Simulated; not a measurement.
# Ge2HF (triplet): PBE, r2SCAN, PBE0, B3LYP, r2SCANh, wB97M-V over vertical spin and charge gaps, cc-pVDZ, part 2 of 3

Gaussian basis; cc-pVDZ, all electrons in the functionals.

## (15) PBE0, charge 1, doublet

File in.yaml:

```yaml
crystal:
  periodic: [false, false, false]
  atoms:
    - {symbol: F, position_ang: [0.000000, -0.916623, 2.112055]}
    - {symbol: Ge, position_ang: [0.000000, 0.329446, 0.886053]}
    - {symbol: Ge, position_ang: [0.000000, -0.111789, -1.463364]}
    - {symbol: H, position_ang: [0.000000, 1.591075, 1.795915]}
basis:
  gaussian: {orbitals: cc-pVDZ}
total_charge: 1
magnetization: {spin_polarized: true, initial_magnetization: 1}
hamiltonian: {xc: {name: PBE0}}
output: {orbitals: {seedname: orbitals}}
```

Started as:

```sh
> dft run in.yaml --threads 1 --pin off --events-out ev --progress --plain --max-ram 4096MiB --backend cpu
```

What it wrote, shortened:

```text
Functional definition: PBE0
  name "PBE0"
  cite "Adamo & Barone, J. Chem. Phys. 110, 6158 (1999) doi:10.1063/1.478522"
  cite "Perdew, Burke & Ernzerhof, Phys. Rev. Lett. 77, 3865 (1996) doi:10.1103/PhysRevLett.77.3865"
  parent pbe
[...]
830 factors; integrals over basis functions are off by at most 1.2e-3 eV
[...]
mean field -115742.55200897 eV, -4253.4603332101 hartree, gradient 1.4e-5 eV, S^2 0.752613; 3 other end points of the search recorded, 0 dependent functions left out
reference -115742.55203212 eV, -4253.4603340608 hartree; 37, 36 occupied and 36, 37 virtual orbitals, 830 factors
Total energy: -115742.55203212 eV, -4253.4603340608 hartree
```

It took 5.5 s on 1 thread of AMD EPYC 7R13, shared host; peak memory 0.25 GiB.

From the report: ⟨S²⟩ of the determinant 0.753 (pure doublet: 0.75).

From charge 0, triplet: +756.2 kJ/mol.

## (16) PBE0, charge 1, quartet

in.yaml, as its differences from that of step 15:

```diff
@@ -10,4 +10,4 @@
 total_charge: 1
-magnetization: {spin_polarized: true, initial_magnetization: 1}
+magnetization: {spin_polarized: true, initial_magnetization: 3}
 hamiltonian: {xc: {name: PBE0}}
-output: {orbitals: {seedname: orbitals}}
+output: {forces: true, orbitals: {seedname: orbitals}}
```

The command is unchanged.

What it wrote:

```text
Functional definition: PBE0
  name "PBE0"
  cite "Adamo & Barone, J. Chem. Phys. 110, 6158 (1999) doi:10.1063/1.478522"
  cite "Perdew, Burke & Ernzerhof, Phys. Rev. Lett. 77, 3865 (1996) doi:10.1103/PhysRevLett.77.3865"
  parent pbe
  parameter a = 0.25
  parameter kappa = 0.804
  parameter beta = 0.06672455060314922
  exchange = (1 - a)*pbe_x(kappa = kappa, mu = beta*pi^2/3) + a*exact_x
  correlation = pbe_c(beta = beta)
830 factors; integrals over basis functions are off by at most 1.2e-3 eV
mean field evaluation 1: about -115727.2528 eV, gradient 5.6e1 eV
mean field evaluation 2: about -115406.4787 eV, gradient 1.6e2 eV
mean field evaluation 4: about -115740.4859 eV, gradient 5.2e0 eV
mean field evaluation 8: about -115740.7504 eV, gradient 6.3e-1 eV
mean field evaluation 16: about -115740.7538 eV, gradient 4.1e-4 eV
mean field -115740.75383340 eV, -4253.3942514766 hartree, gradient 6.2e-5 eV, S^2 3.754942; 0 other end points of the search recorded, 0 dependent functions left out
the calculation of the forces begins
reference -115740.75385793 eV, -4253.3942523783 hartree; 38, 35 occupied and 35, 38 virtual orbitals, 830 factors
Total energy: -115740.75385793 eV, -4253.3942523783 hartree
Atom 0 at     0.000000    -0.916623     2.112055 Å, force    -0.000000     0.183702    -0.794512 eV/Å
Atom 1 at     0.000000     0.329446     0.886053 Å, force     0.000000    -0.461219     0.832161 eV/Å
Atom 2 at     0.000000    -0.111789    -1.463364 Å, force    -0.000000     0.032113     0.334416 eV/Å
Atom 3 at     0.000000     1.591075     1.795915 Å, force    -0.000000     0.245404    -0.372066 eV/Å
Dipole moment:    -0.000000     0.463584    -0.437463 e Å
```

It took 4.4 s on 1 thread of AMD EPYC 7R13, shared host; peak memory 0.25 GiB.

From the report: ⟨S²⟩ of the determinant 3.755 (pure quartet: 3.75).

From charge 0, triplet: +929.7 kJ/mol.

Orbitals, density, ELF and potential are computed afterwards from the orbital file.

Frontier orbitals at PBE0/cc-pVDZ (alpha spin), with the share of their density that lies nearest to each atom:

```tsv
orbital	energy (eV)	lies on
HOMO	-12.04	Ge3 86 %; Ge2 9 %
LUMO	-8.44	Ge2, Ge3 about 43 % each; H4 9 %; F1 6 %
```

ELF in a plane through or near 4 of the atoms.

Ten even steps from ' ' (0.00) to '@' (1.00):
```
                                                        
                                                        
                                                        
                                ....                    
        ..::------::        ::==++++--..                
        --++####**++..      ==##%%%%**==..              
      ::**##%%%%##**--..  ..++##----%%**::              
    ..--##**======++++==::::--****##%%**::              
    ..==++==::..::--++++::....::**##**==..              
    ..====::++++**..==++::****--..::..                  
    ..====::++++++::====--**++++::--..                  
    ..==++==::::::--++==::::--::%%@@@@##::              
    ..--##**++====++++==--::--**@@@@@@@@++..            
      ::**##%%%%##**--::::--##@@@@@@@@@@**..            
        --++####**==..    ..**@@@@@@@@@@==              
        ..::----::..        ::**@@@@@@**                
                                ::--..                  
                                                        
                                                        
                                                        
```
The map spans 9.8 Å across and 7.8 Å up, centred on the molecule. Atoms in the plane (x, y in Å): F1 (1.1, 1.3), Ge2 (0.1, -0.1), Ge3 (-2.3, 0.0), H4 (1.1, -1.2).

log10 of the density (e/Å³) in the same plane.

Ten even steps from ' ' (-4.0) to '@' (1.9):
```
                                                        
                                                        
        ................    ..::::::....                
      ......::::::::::......----------::..              
    ....::::--------::::::--==++++++++==::..            
  ..::::----========------==++**####**++--::            
....::--====++++++++======++**##%%%%##**==--            
..::----==++******++++++++++**##%%%%##++==--..          
..::--==++++**####**++++********####**++==::            
..::--==++**%%@@@@##****##%%@@%%**++++==--::            
..::--==++**%%@@%%##****##@@@@%%**++====::::            
..::--==++++**##****++++**##%%##****++==--::..          
..::----==++++****++++++++**********++==--::..          
....::--====++++++++======++++******++==--::..          
  ..::::----========------====++++++====::::            
    ....::::--------::::::------====----::..            
      ......::::::::::....::::::::::::....              
          ..............................                
                                                        
                                                        
```
The map spans 9.8 Å across and 7.8 Å up, centred on the molecule. Atoms in the plane (x, y in Å): F1 (1.1, 1.3), Ge2 (0.1, -0.1), Ge3 (-2.3, 0.0), H4 (1.1, -1.2).

On the surface of density 0.002 e/bohr³ the electrostatic potential runs from 2.86 V near F1 to 7.21 V near Ge2.

The spin density lies nearest to Ge3 63 %; Ge2 25 %; H4 7 %.

## (17) B3LYP, charge 0, triplet

in.yaml, as its differences from that of step 16:

```diff
@@ -9,5 +9,3 @@
   gaussian: {orbitals: cc-pVDZ}
-total_charge: 1
-magnetization: {spin_polarized: true, initial_magnetization: 3}
-hamiltonian: {xc: {name: PBE0}}
-output: {forces: true, orbitals: {seedname: orbitals}}
+magnetization: {spin_polarized: true, initial_magnetization: 2}
+hamiltonian: {xc: {name: B3LYP}}
```

Launched as before.

What it wrote, shortened:

```text
Functional definition: B3LYP
  name "B3LYP"
  cite "Stephens, Devlin, Chabalowski & Frisch, J. Phys. Chem. 98, 11623 (1994) doi:10.1021/j100096a001"
  cite "Becke, Phys. Rev. A 38, 3098 (1988) doi:10.1103/PhysRevA.38.3098"
  cite "Lee, Yang & Parr, Phys. Rev. B 37, 785 (1988) doi:10.1103/PhysRevB.37.785"
  cite "Vosko, Wilk & Nusair, Can. J. Phys. 58, 1200 (1980) doi:10.1139/p80-159"
[...]
830 factors; integrals over basis functions are off by at most 1.2e-3 eV
[...]
mean field -115769.71222793 eV, -4254.4584528472 hartree, gradient 1.5e-5 eV, S^2 2.002851; 0 other end points of the search recorded, 0 dependent functions left out
reference -115769.71243796 eV, -4254.4584605656 hartree; 38, 36 occupied and 35, 37 virtual orbitals, 830 factors
Total energy: -115769.71243796 eV, -4254.4584605656 hartree
```

It took 3.4 s on 1 thread of AMD EPYC 7R13, shared host; peak memory 0.26 GiB.

From the report: ⟨S²⟩ of the determinant 2.003 (pure triplet: 2.00).

## (18) B3LYP, charge 0, singlet

in.yaml, as its differences from that of step 17:

```diff
@@ -9,3 +9,3 @@
   gaussian: {orbitals: cc-pVDZ}
-magnetization: {spin_polarized: true, initial_magnetization: 2}
+magnetization: {spin_polarized: true, initial_magnetization: 0}
 hamiltonian: {xc: {name: B3LYP}}
```

The command is unchanged.

What it wrote, shortened:

```text
Functional definition: B3LYP
  name "B3LYP"
  cite "Stephens, Devlin, Chabalowski & Frisch, J. Phys. Chem. 98, 11623 (1994) doi:10.1021/j100096a001"
  cite "Becke, Phys. Rev. A 38, 3098 (1988) doi:10.1103/PhysRevA.38.3098"
  cite "Lee, Yang & Parr, Phys. Rev. B 37, 785 (1988) doi:10.1103/PhysRevB.37.785"
  cite "Vosko, Wilk & Nusair, Can. J. Phys. 58, 1200 (1980) doi:10.1139/p80-159"
[...]
830 factors; integrals over basis functions are off by at most 1.2e-3 eV
[...]
mean field -115769.71555280 eV, -4254.4585750338 hartree, gradient 1.1e-5 eV, S^2 0.654700; 12 other end points of the search recorded, 0 dependent functions left out
reference -115769.71575793 eV, -4254.4585825721 hartree; 37, 37 occupied and 36, 36 virtual orbitals, 830 factors
Total energy: -115769.71575793 eV, -4254.4585825721 hartree
```

It took 21 s on 1 thread of AMD EPYC 7R13, shared host; peak memory 0.29 GiB.

From the report: ⟨S²⟩ of the determinant 0.655 (pure singlet: 0.00). The determinant of B3LYP (⟨S²⟩ 0.65) is far from a pure spin state, so its energy mixes those of several spin states; that is harmless only where they are near-degenerate.

From charge 0, triplet: -0.3 kJ/mol.

## (19) B3LYP, charge 0, quintet

in.yaml, as its differences from that of step 18:

```diff
@@ -9,3 +9,3 @@
   gaussian: {orbitals: cc-pVDZ}
-magnetization: {spin_polarized: true, initial_magnetization: 0}
+magnetization: {spin_polarized: true, initial_magnetization: 4}
 hamiltonian: {xc: {name: B3LYP}}
```

The command is unchanged.

What it wrote, shortened:

```text
Functional definition: B3LYP
  name "B3LYP"
  cite "Stephens, Devlin, Chabalowski & Frisch, J. Phys. Chem. 98, 11623 (1994) doi:10.1021/j100096a001"
  cite "Becke, Phys. Rev. A 38, 3098 (1988) doi:10.1103/PhysRevA.38.3098"
  cite "Lee, Yang & Parr, Phys. Rev. B 37, 785 (1988) doi:10.1103/PhysRevB.37.785"
  cite "Vosko, Wilk & Nusair, Can. J. Phys. 58, 1200 (1980) doi:10.1139/p80-159"
[...]
830 factors; integrals over basis functions are off by at most 1.2e-3 eV
[...]
mean field -115766.21326436 eV, -4254.3298683076 hartree, gradient 3.8e-5 eV, S^2 6.003380; 1 other end points of the search recorded, 0 dependent functions left out
reference -115766.21347358 eV, -4254.3298759963 hartree; 39, 35 occupied and 34, 38 virtual orbitals, 830 factors
Total energy: -115766.21347358 eV, -4254.3298759963 hartree
```

Run time: 4.1 s. Hardware: 1 thread of AMD EPYC 7R13, shared host; peak memory 0.26 GiB.

From the report: ⟨S²⟩ of the determinant 6.003 (pure quintet: 6.00).

From charge 0, triplet: +337.6 kJ/mol.

## (20) B3LYP, charge 1, doublet

in.yaml, as its differences from that of step 19:

```diff
@@ -9,3 +9,4 @@
   gaussian: {orbitals: cc-pVDZ}
-magnetization: {spin_polarized: true, initial_magnetization: 4}
+total_charge: 1
+magnetization: {spin_polarized: true, initial_magnetization: 1}
 hamiltonian: {xc: {name: B3LYP}}
```

The command is unchanged.

What it wrote, shortened:

```text
Functional definition: B3LYP
  name "B3LYP"
  cite "Stephens, Devlin, Chabalowski & Frisch, J. Phys. Chem. 98, 11623 (1994) doi:10.1021/j100096a001"
  cite "Becke, Phys. Rev. A 38, 3098 (1988) doi:10.1103/PhysRevA.38.3098"
  cite "Lee, Yang & Parr, Phys. Rev. B 37, 785 (1988) doi:10.1103/PhysRevB.37.785"
  cite "Vosko, Wilk & Nusair, Can. J. Phys. 58, 1200 (1980) doi:10.1139/p80-159"
[...]
830 factors; integrals over basis functions are off by at most 1.2e-3 eV
[...]
mean field -115761.96186891 eV, -4254.1736324063 hartree, gradient 1.5e-5 eV, S^2 0.751614; 1 other end points of the search recorded, 0 dependent functions left out
reference -115761.96206854 eV, -4254.1736397426 hartree; 37, 36 occupied and 36, 37 virtual orbitals, 830 factors
Total energy: -115761.96206854 eV, -4254.1736397426 hartree
```

Run time: 4.2 s. Hardware: 1 thread of AMD EPYC 7R13, shared host; peak memory 0.25 GiB.

From the report: ⟨S²⟩ of the determinant 0.752 (pure doublet: 0.75).

From charge 0, triplet: +747.8 kJ/mol.

## (21) B3LYP, charge 1, quartet

in.yaml, as its differences from that of step 20:

```diff
@@ -10,3 +10,3 @@
 total_charge: 1
-magnetization: {spin_polarized: true, initial_magnetization: 1}
+magnetization: {spin_polarized: true, initial_magnetization: 3}
 hamiltonian: {xc: {name: B3LYP}}
```

Same command.

What it wrote, shortened:

```text
Functional definition: B3LYP
  name "B3LYP"
  cite "Stephens, Devlin, Chabalowski & Frisch, J. Phys. Chem. 98, 11623 (1994) doi:10.1021/j100096a001"
  cite "Becke, Phys. Rev. A 38, 3098 (1988) doi:10.1103/PhysRevA.38.3098"
  cite "Lee, Yang & Parr, Phys. Rev. B 37, 785 (1988) doi:10.1103/PhysRevB.37.785"
  cite "Vosko, Wilk & Nusair, Can. J. Phys. 58, 1200 (1980) doi:10.1139/p80-159"
[...]
830 factors; integrals over basis functions are off by at most 1.2e-3 eV
[...]
mean field -115759.97509609 eV, -4254.1006198522 hartree, gradient 2.3e-5 eV, S^2 3.754539; 0 other end points of the search recorded, 0 dependent functions left out
reference -115759.97529550 eV, -4254.1006271801 hartree; 38, 35 occupied and 35, 38 virtual orbitals, 830 factors
Total energy: -115759.97529550 eV, -4254.1006271801 hartree
```

It took 3.6 s on 1 thread of AMD EPYC 7R13, shared host; peak memory 0.25 GiB.

From the report: ⟨S²⟩ of the determinant 3.755 (pure quartet: 3.75).

From charge 0, triplet: +939.5 kJ/mol.

## (22) r2SCANh, charge 0, triplet

in.yaml, as its differences from that of step 21:

```diff
@@ -9,4 +9,3 @@
   gaussian: {orbitals: cc-pVDZ}
-total_charge: 1
-magnetization: {spin_polarized: true, initial_magnetization: 3}
-hamiltonian: {xc: {name: B3LYP}}
+magnetization: {spin_polarized: true, initial_magnetization: 2}
+hamiltonian: {xc: {name: r2SCANh}}
```

Launched as before.

What it wrote, shortened:

```text
Functional definition: r2SCANh
  name "r2SCANh"
  cite "Bursch, Neugebauer, Ehlert & Grimme, J. Chem. Phys. 156, 134105 (2022) doi:10.1063/5.0086040"
  cite "Furness, Kaplan, Ning, Perdew & Sun, J. Phys. Chem. Lett. 11, 8208 (2020) doi:10.1021/acs.jpclett.0c02405"
  cite "Furness, Kaplan, Ning, Perdew & Sun, J. Phys. Chem. Lett. 11, 9248 (2020) doi:10.1021/acs.jpclett.0c03077"
  parent r2scan
[...]
830 factors; integrals over basis functions are off by at most 1.2e-3 eV
[...]
mean field -115764.92369784 eV, -4254.2824776120 hartree, gradient 6.6e-5 eV, S^2 2.008841; 0 other end points of the search recorded, 0 dependent functions left out
reference -115764.92370759 eV, -4254.2824779703 hartree; 38, 36 occupied and 35, 37 virtual orbitals, 830 factors
Total energy: -115764.92370759 eV, -4254.2824779703 hartree
```

It took 6.5 s on 1 thread of AMD EPYC 7R13, shared host; peak memory 0.3 GiB.

From the report: ⟨S²⟩ of the determinant 2.009 (pure triplet: 2.00).

## (23) r2SCANh, charge 0, quintet

in.yaml, as its differences from that of step 22:

```diff
@@ -9,3 +9,3 @@
   gaussian: {orbitals: cc-pVDZ}
-magnetization: {spin_polarized: true, initial_magnetization: 2}
+magnetization: {spin_polarized: true, initial_magnetization: 4}
 hamiltonian: {xc: {name: r2SCANh}}
```

The command is unchanged.

What it wrote, shortened:

```text
Functional definition: r2SCANh
  name "r2SCANh"
  cite "Bursch, Neugebauer, Ehlert & Grimme, J. Chem. Phys. 156, 134105 (2022) doi:10.1063/5.0086040"
  cite "Furness, Kaplan, Ning, Perdew & Sun, J. Phys. Chem. Lett. 11, 8208 (2020) doi:10.1021/acs.jpclett.0c02405"
  cite "Furness, Kaplan, Ning, Perdew & Sun, J. Phys. Chem. Lett. 11, 9248 (2020) doi:10.1021/acs.jpclett.0c03077"
  parent r2scan
[...]
830 factors; integrals over basis functions are off by at most 1.2e-3 eV
[...]
mean field -115761.78104518 eV, -4254.1669872571 hartree, gradient 2.7e-5 eV, S^2 6.007319; 0 other end points of the search recorded, 0 dependent functions left out
reference -115761.78105539 eV, -4254.1669876322 hartree; 39, 35 occupied and 34, 38 virtual orbitals, 830 factors
Total energy: -115761.78105539 eV, -4254.1669876322 hartree
```

Wall time 7 s (1 thread of AMD EPYC 7R13, shared host); peak memory 0.29 GiB.

From the report: ⟨S²⟩ of the determinant 6.007 (pure quintet: 6.00).

From charge 0, triplet: +303.2 kJ/mol.

## (24) wB97M-V, charge 0, triplet

in.yaml, as its differences from that of step 23:

```diff
@@ -9,3 +9,4 @@
   gaussian: {orbitals: cc-pVDZ}
-magnetization: {spin_polarized: true, initial_magnetization: 4}
-hamiltonian: {xc: {name: r2SCANh}}
+magnetization: {spin_polarized: true, initial_magnetization: 2}
+hamiltonian: {xc: {name: wB97M-V}}
+output: {orbitals: {seedname: orbitals}}
```

Launched as before.

What it wrote, shortened:

```text
Functional definition: wB97M-V
  name "wB97M-V"
  cite "Mardirossian & Head-Gordon, J. Chem. Phys. 144, 214110 (2016) doi:10.1063/1.4952647"
  cite "Becke, J. Chem. Phys. 107, 8554 (1997) doi:10.1063/1.475007"
  cite "Vydrov & Van Voorhis, J. Chem. Phys. 133, 244103 (2010) doi:10.1063/1.3521275"
  # Of w^i u^j: cxij and so on, Table III.
[...]
  gx(w, u) = 1 - cx + cx01*u + cx10*w
[...]
830 factors; integrals over basis functions are off by at most 1.2e-3 eV
202 factors; integrals over basis functions are off by at most 3.0e-6 eV
[...]
mean field -115760.22619020 eV, -4254.1098473903 hartree, gradient 4.1e-5 eV, S^2 2.003382; 0 other end points of the search recorded, 0 dependent functions left out
reference -115760.22622340 eV, -4254.1098486104 hartree; 38, 36 occupied and 35, 37 virtual orbitals, 830 factors
Total energy: -115760.22622340 eV, -4254.1098486104 hartree
```

Run time: 14 s. Hardware: 1 thread of AMD EPYC 7R13, shared host; peak memory 0.4 GiB.

From the report: ⟨S²⟩ of the determinant 2.003 (pure triplet: 2.00).

## (25) wB97M-V, charge 0, singlet

in.yaml, as its differences from that of step 24:

```diff
@@ -9,4 +9,4 @@
   gaussian: {orbitals: cc-pVDZ}
-magnetization: {spin_polarized: true, initial_magnetization: 2}
+magnetization: {spin_polarized: true, initial_magnetization: 0}
 hamiltonian: {xc: {name: wB97M-V}}
-output: {orbitals: {seedname: orbitals}}
+output: {forces: true, orbitals: {seedname: orbitals}}
```

Launched as before.

What it wrote:

```text
Functional definition: wB97M-V
  name "wB97M-V"
  cite "Mardirossian & Head-Gordon, J. Chem. Phys. 144, 214110 (2016) doi:10.1063/1.4952647"
  cite "Becke, J. Chem. Phys. 107, 8554 (1997) doi:10.1063/1.475007"
  cite "Vydrov & Van Voorhis, J. Chem. Phys. 133, 244103 (2010) doi:10.1063/1.3521275"
  # Of w^i u^j: cxij and so on, Table III.
  parameter omega = 0.3/bohr
  parameter cx = 0.15
  parameter cx01 = 1.007
  parameter cx10 = 0.259
  parameter css00 = 0.443
  parameter css04 = -1.437
  parameter css10 = -4.535
  parameter css20 = -3.390
  parameter css43 = 4.278
  parameter cos00 = 1.000
  parameter cos10 = 1.358
  parameter cos20 = 2.924
  parameter cos21 = -8.812
  parameter cos60 = -1.390
  parameter cos61 = 9.142
  parameter b = 6.0
  parameter c = 0.01
  gx(w, u) = 1 - cx + cx01*u + cx10*w
  gss(w, u) = css00 + css04*u^4 + css10*w + css20*w^2 + css43*w^4*u^3
  gos(w, u) = cos00 + cos10*w + (cos20 + cos21*u)*w^2 + (cos60 + cos61*u)*w^6
  exchange = spin_sum(e_x_unif_sr(omega)*gx(b97_w, b97_u_x)) + cx*exact_x_sr(omega) + exact_x_lr(omega)
  correlation = spin_sum(e_c_pw_mod_same_spin*gss(b97_w, b97_u_same))
      + integral(e_c_pw_mod_opposite_spin*gos(b97_w_opposite, b97_u_opposite)) + vv10(b, c)
830 factors; integrals over basis functions are off by at most 1.2e-3 eV
202 factors; integrals over basis functions are off by at most 3.0e-6 eV
mean field evaluation 1: about -115757.8868 eV, gradient 2.2e1 eV
mean field evaluation 2: about -115756.8203 eV, gradient 3.2e1 eV
mean field evaluation 4: about -115760.0376 eV, gradient 7.2e-1 eV
mean field evaluation 8: about -115760.0541 eV, gradient 2.8e-2 eV
mean field evaluation 16: about -115760.0541 eV, gradient 5.2e-5 eV
mean field evaluation 32: about -115760.1463 eV, gradient 1.8e-5 eV
mean field -115760.14630577 eV, -4254.1069116916 hartree, gradient 4.0e-6 eV, S^2 0.648550; 7 other end points of the search recorded, 0 dependent functions left out
the calculation of the forces begins
reference -115760.14633958 eV, -4254.1069129343 hartree; 37, 37 occupied and 36, 36 virtual orbitals, 830 factors
Total energy: -115760.14633958 eV, -4254.1069129343 hartree
Atom 0 at     0.000000    -0.916623     2.112055 Å, force    -0.000001    -0.447411     0.285703 eV/Å
Atom 1 at     0.000000     0.329446     0.886053 Å, force     0.000000     0.369967    -0.706339 eV/Å
Atom 2 at     0.000000    -0.111789    -1.463364 Å, force    -0.000000     0.101594     0.577771 eV/Å
Atom 3 at     0.000000     1.591075     1.795915 Å, force     0.000001    -0.024150    -0.157136 eV/Å
Dipole moment:    -0.000000     0.293119    -0.222061 e Å
```

Run time: 50 s. Hardware: 1 thread of AMD EPYC 7R13, shared host; peak memory 0.43 GiB.

From the report: ⟨S²⟩ of the determinant 0.649 (pure singlet: 0.00). The determinant of wB97M-V (⟨S²⟩ 0.65) is far from a pure spin state, so its energy mixes those of several spin states; that is harmless only where they are near-degenerate.

From charge 0, triplet: +7.7 kJ/mol.

[end of part 2 of 3]
